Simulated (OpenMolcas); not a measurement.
**Ir⁵⁺ among point charges: CASSCF and CASPT2 levels and susceptibility**

How does a field of 4 point charges split the states of Ir⁵⁺, and what χT follows?

Method: state-averaged CASSCF and CASPT2, spin-orbit coupling by RASSI with atomic mean-field integrals. Code: OpenMolcas 26.06.

## (1) The system

```
Species                           : Ir⁵⁺ (iridium, Z = 77, 72 electrons)
Basis                             : ANO-RCC-VTZP [8s7p5d3f1g], 84 functions
Scalar Hamiltonian                : DKH2, point nucleus
Inactive shells                   : 1s 2s 2p 3s 3p 3d 4s 4p 4d 4f 5s 5p
Active space                      : 4 electrons in 5 orbitals (5d)
Some configurations of this space : 5d⁴
Orbitals                          : optimised for each spin and parity, averaged over all roots
```

The outer shells:

5d4
```
5d [↑ ][↑ ][↑ ][↑ ][  ]
```

The ion sits among 4 point charges of -2.5 e arranged as a tetrahedron (Td), 1.92 Å from the ion.

The work runs as a chain of OpenMolcas steps in one folder; each step below is one input file. Labels, J, g values, rates, χT and fits are worked out afterwards by a script from the matrices that RASSI stores.

## (2) Basis and integrals

The input, a.inp:

```
&GATEWAY
Coord
1

Ir 0.0 0.0 0.0
Basis=ANO-RCC-VTZP
Group=NoSym
NoMove
AngMom=0.0 0.0 0.0
AMFI
XField
4 Angstrom 0
1.108513 1.108513 1.108513 -2.500000
1.108513 -1.108513 -1.108513 -2.500000
-1.108513 1.108513 -1.108513 -2.500000
-1.108513 -1.108513 1.108513 -2.500000
&SEWARD
```

Command:

```console
OMP_NUM_THREADS=1 MOLCAS_MEM=1689 MOLCAS_PROJECT=a pymolcas a.inp > a.log
```

What it wrote:

```text
Basis set label: IR.ANO-RCC...8S7P5D3F1G.

      Electronic valence basis set:
      ------------------
      Associated Effective Charge  77.000000 au
      Associated Actual Charge     77.000000 au
      Nuclear Model: Point charge

      Shell  nPrim  nBasis  Cartesian Spherical Contaminant
         s      24       8        X
         p      21       7        X
         d      15       5                 X
         f      11       3                 X
         g       4       1                 X
                  Relativistic Douglas-Kroll-Hess integrals:
                    - DKH order of Hamiltonian: 2
                    - DKH order of Properties : 0
                  Atomic mean-field integrals
```

## (3) CASSCF: quintets, 5 roots

The input, a.inp:

```
&RASSCF
FileOrb=start.orb
Symmetry=1
Spin=5
nActEl=4 0 0
Inactive=34
Ras2=5
CIRoot=5 5 1
SDav=5
CIMx=300
Iter=120 100
PrWF=0.3
OrbListing=Nothing
MaxOrb=0
>>> COPY $Project.JobIph JOB001
```

start.orb holds the contracted functions of the basis, ordered by shell, or the orbitals of the step before.

What it wrote, cut to the lines that bear on the results:

```text
[...]
      Number of active orbitals                  5
[...]
      Spin quantum number                      2.0
[...]
      Active orbitals                            5
[...]
      Number of CSFs                             5
      Number of root(s) required                 5
[...]
      Convergence after  8 iterations
[...]
      Natural orbitals and occupation numbers for root  1
      sym 1:   1.000000   1.000000   1.000000   0.000000   1.000000
      Natural orbitals and occupation numbers for root  2
      sym 1:   1.000000   0.000000   1.000000   1.000000   1.000000
      Natural orbitals and occupation numbers for root  3
      sym 1:   1.000000   1.000000   1.000000  -0.000000   1.000000
::    RASSCF root number  1 Total energy: -17818.98223657
::    RASSCF root number  2 Total energy: -17818.98223657
::    RASSCF root number  3 Total energy: -17818.98223657
::    RASSCF root number  4 Total energy: -17818.96312759
::    RASSCF root number  5 Total energy: -17818.96312759
```

## (4) CASSCF: triplets, 45 roots

The input, a.inp:

```
&RASSCF
FileOrb=start.orb
Symmetry=1
Spin=3
nActEl=4 0 0
Inactive=34
Ras2=5
CIRoot=45 45 1
SDav=45
CIMx=300
Iter=120 100
PrWF=0.3
OrbListing=Nothing
MaxOrb=0
>>> COPY $Project.JobIph JOB002
```

Command:

```console
OMP_NUM_THREADS=1 MOLCAS_MEM=1689 MOLCAS_PROJECT=a pymolcas a.inp > a.log
```

What it wrote, cut to the lines that bear on the results:

```text
[...]
      Number of active orbitals                  5
[...]
      Spin quantum number                      1.0
[...]
      Active orbitals                            5
[...]
      Number of CSFs                            45
      Number of root(s) required                45
[...]
      Convergence after  7 iterations
[...]
      Natural orbitals and occupation numbers for root  1
      sym 1:   1.817101   0.996023   0.130418   0.890114   0.166345
      Natural orbitals and occupation numbers for root  2
      sym 1:   1.017696   1.796195   0.184727   0.129479   0.871902
      Natural orbitals and occupation numbers for root  3
      sym 1:   1.836247   0.906494   0.976218   0.131070   0.149971
::    RASSCF root number  1 Total energy: -17818.90516635
::    RASSCF root number  2 Total energy: -17818.90516635
::    RASSCF root number  3 Total energy: -17818.90516635
[...]
::    RASSCF root number 27 Total energy: -17818.85342554
::    RASSCF root number 28 Total energy: -17818.84852880
::    RASSCF root number 29 Total energy: -17818.84852880
::    RASSCF root number 30 Total energy: -17818.84852880
```

## (5) Reference wave functions, singlets, 50 roots

The input, a.inp:

```
&RASSCF
FileOrb=start.orb
Symmetry=1
Spin=1
nActEl=4 0 0
Inactive=34
Ras2=5
CIRoot=50 50 1
SDav=50
CIMx=300
Iter=120 100
PrWF=0.3
OrbListing=Nothing
MaxOrb=0
>>> COPY $Project.JobIph JOB003
```

Command:

```console
OMP_NUM_THREADS=1 MOLCAS_MEM=1689 MOLCAS_PROJECT=a pymolcas a.inp > a.log
```

What it wrote, cut to the lines that bear on the results:

```text
[...]
      Number of active orbitals                  5
[...]
      Spin quantum number                      0.0
[...]
      Active orbitals                            5
[...]
      Number of CSFs                            50
      Number of root(s) required                50
[...]
      Convergence after  7 iterations
[...]
      Natural orbitals and occupation numbers for root  1
      sym 1:   1.877246   0.081836   0.081836   0.081836   1.877246
      Natural orbitals and occupation numbers for root  2
      sym 1:   1.690972   0.057155   0.267494   0.788915   1.195465
      Natural orbitals and occupation numbers for root  3
      sym 1:   1.201035   0.783883   0.269838   0.059812   1.685432
::    RASSCF root number  1 Total energy: -17818.87798018
::    RASSCF root number  2 Total energy: -17818.86448678
::    RASSCF root number  3 Total energy: -17818.86448678
[...]
::    RASSCF root number 27 Total energy: -17818.79103711
::    RASSCF root number 28 Total energy: -17818.79103711
::    RASSCF root number 29 Total energy: -17818.78229843
::    RASSCF root number 30 Total energy: -17818.77704123
```

## (6) State interaction with spin-orbit coupling

The input, a.inp:

```
&RASSI
NrOfJobIphs=3 5 45 50
1 2 3 4 5
1 2 3 4 5 6 7 8 9 10 11 12 13 14 15 16 17 18 19 20 21 22 23 24 25 26 27
28 29 30 31 32 33 34 35 36 37 38 39 40 41 42 43 44 45
1 2 3 4 5 6 7 8 9 10 11 12 13 14 15 16 17 18 19 20 21 22 23 24 25 26 27
28 29 30 31 32 33 34 35 36 37 38 39 40 41 42 43 44 45 46 47 48 49 50
IphNames
JOB001
JOB002
JOB003
EJob
SpinOrbit
DIPRint=1.0
SOCoupling=1000.0
Subsets=2
Property=9
'ANGMOM' 1 'ANGMOM' 2 'ANGMOM' 3 'MLTPL  1' 1 'MLTPL  1' 2 'MLTPL  1' 3
'AMFI' 1 'AMFI' 2 'AMFI' 3
SOProperty=3
'ANGMOM' 1 'ANGMOM' 2 'ANGMOM' 3
```

What it wrote, cut to the lines that bear on the results:

```text
SPIN-FREE ENERGIES:
  (Shifted by EMIN (a.u.) =     -17818.9822365658)
 SF State       Relative EMIN(au)   Rel lowest level(eV)    D:o, cm**(-1)      L_eff
     1             0.0000000000        0.0000000000              0.0000         2.0
     2             0.0000000000        0.0000000000              0.0000         2.0
     3             0.0000000000        0.0000000000              0.0000         2.0
     4             0.0191089761        0.5199817285           4193.9355         2.0
     5             0.0191089761        0.5199817285           4193.9355         2.0
     6             0.0770702159        2.0971874125          16914.9572         4.2
     7             0.0770702159        2.0971874125          16914.9572         4.2
     8             0.0770702159        2.0971874125          16914.9572         4.2
     9             0.0852247298        2.3190830410          18704.6662         4.7
    10             0.0852247298        2.3190830410          18704.6662         4.7
[...]
Eigenvalues of complex Hamiltonian:
   -----------------------------------
  (Shifted by EMIN (a.u.) =     -17818.9822365658)
 SO State       Relative EMIN(au)   Rel lowest level(eV)    D:o, cm**(-1)     J-value
     1            -0.0683585016        0.0000000000              0.0000         0.3
     2            -0.0450447876        0.6343984778           5116.7688         1.0
     3            -0.0450447876        0.6343984780           5116.7688         0.9
     4            -0.0450447876        0.6343984780           5116.7688         0.8
     5            -0.0268514731        1.1294637845           9109.7398         1.5
     6            -0.0268514731        1.1294637846           9109.7398         1.8
     7            -0.0268514731        1.1294637846           9109.7398         1.6
     8            -0.0214323501        1.2769256342          10299.0998         2.1
     9            -0.0214323501        1.2769256342          10299.0998         1.3
    10            -0.0111594789        1.5564647003          12553.7344         2.1
    11            -0.0111594789        1.5564647004          12553.7344         2.6
[...]
```

These steps took 48 s in all on 1 thread, shared host.

Spin-free states, with their symmetry labels:

| state | degeneracy | E (cm-1) | free-ion L (%) |
| --- | --- | --- | --- |
| 5T2 | 3 | 0 | D (100) |
| 5E | 2 | 4194 | D (100) |
| 3T1 | 3 | 16915 | H (65) |
| 3T2 | 3 | 18705 | H (80) |
| 3T1 | 3 | 20300 | H (68) |
| 3E | 2 | 21985 | H (84) |
| 3T2 | 3 | 22553 | G (72) |
| 1A1 | 1 | 22882 | I (51) |
| 3T1 | 3 | 22959 | P (60) |
| 3T2 | 3 | 25357 | F (70) |
| 3T1 | 3 | 25375 | H (40) |
| 3A2 | 1 | 25585 | F (100) |
| 1T1 | 3 | 25843 | I (69) |
| 3E | 2 | 26164 | G (83) |
| 3A1 | 1 | 28271 | G (100) |
| 1T2 | 3 | 28593 | I (96) |
| 3T1 | 3 | 29345 | G (49) |
| 1E | 2 | 30362 | G (63) |
| 1A1 | 1 | 31127 | I (47) |
| 3T2 | 3 | 31338 | D (93) |
| 1T2 | 3 | 31963 | I (76) |
| 1A2 | 1 | 32146 | I (98) |
| 1T1 | 3 | 32529 | G (68) |
| 3E | 2 | 33786 | D (96) |

With spin-orbit coupling:

```
E (cm-1)  Degeneracy  Label  2S+1
     0.0           1     A1     5
    5117           3     T1     5
    9110           3     T2     5
   10299           2      E     5
   12554           3     T1     5
   13717           3     T2     5
   15834           1     A2     5
   16674           3     T2     5
   16687           1     A1     5
   16705           2      E     5
   16874           3     T1     5
   21482           1     A1     3
   24774           2      E     3
   24915           3     T1     3
   25951           3     T2     3
   27218           1     A1     3
   27876           1     A2     3
   29232           3     T2     3
   29454           3     T1     3
   30490           3     T1     3
   31130           3     T2     3
   31161           2      E     3
   33077           3     T2     3
   33095           3     T1     3
```

The table of states holds 24 of 43 computed; the rest, higher up, is left out.

Powder χT (cm³ K/mol): 0.00 at 2 K, 0.00 at 5 K, 0.00 at 10 K, 0.00 at 20 K, 0.01 at 50 K, 0.02 at 100 K, 0.03 at 150 K, 0.03 at 200 K, 0.04 at 250 K, 0.05 at 300 K.

A ligand-field fit to the states below 45000 cm-1 gives 10Dq = -4230 cm-1, B = 926 cm-1 and C = 3891 cm-1 (C/B = 4.20), with a deviation of 46 cm-1.

(Continued in part 2 of 2.)
